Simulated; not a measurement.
# Ho in [Xe] 4f11 6s2: an all-electron calculation

Aim: the levels, the sizes of the orbitals and the parts of the energy of neutral holmium.

Method: scalar-relativistic Kohn-Sham, PBE, spin-unpolarised, spherical densities, finite nucleus. Code: a radial shooting solver on a logarithmic mesh, Libxc functionals.

## 1. The atom as given

```
element            : holmium (Z = 67)
charge             : 0
electrons          : 67
configuration      : [Xe] 4f11 6s2
nuclear rms radius : 5.2022 fm
```

The outer shells:

Ho
```
[Xe] core
4f [↑↓][↑↓][↑↓][↑↓][↑ ][↑ ][↑ ]
6s [↑↓]
```

## 2. Self-consistent calculation

The run's settings:

```text
Z 67
configuration [Xe] 4f11 6s2
relativity scalar-relativistic
functional pbe,pbe
spin unpolarised
nucleus finite rms 5.2022 fm
c 137.035999084
```

The run is started by

```
python run_ks.py task.json out
```

The same process makes all the runs of this session.

**Question.** What will this run give?

**Answer**, as computed:

```
                        quantity                value
                    total energy  -12615.1613 hartree
exchange-correlation share of it               2.14 %
                            −T/E               1.0813
          highest occupied level        4f, -3.148 eV
    most extended occupied level  6s, <r> = 4.07 bohr
 radius at density 0.001 e/bohr³            5.13 bohr
    maxima of the radial density                    4
         ionisation energy, NIST      6.022 (exp.) eV
```

What this shows: 6 principal shells are occupied and 4 maxima appear in the radial density; where shells overlap, one shows as a shoulder or not at all. −T/E is 1.081: with relativity the kinetic term as defined here no longer equals −E. Minus the highest eigenvalue, 3.148 eV, is 52 % of the tabulated ionisation energy (6.022 eV); the potential of a semilocal functional falls off too fast, so its top eigenvalue is too shallow. Spin polarisation and multiplet splitting are left out. Spin-orbit splitting is averaged out at the scalar-relativistic level.

**Sources of the measured values.**

From NIST: ionisation energy of Ho 6.0215 eV.

The run behind this took 0.21 s on one thread of Arm Neoverse N1. The host was shared, so the time is rough.
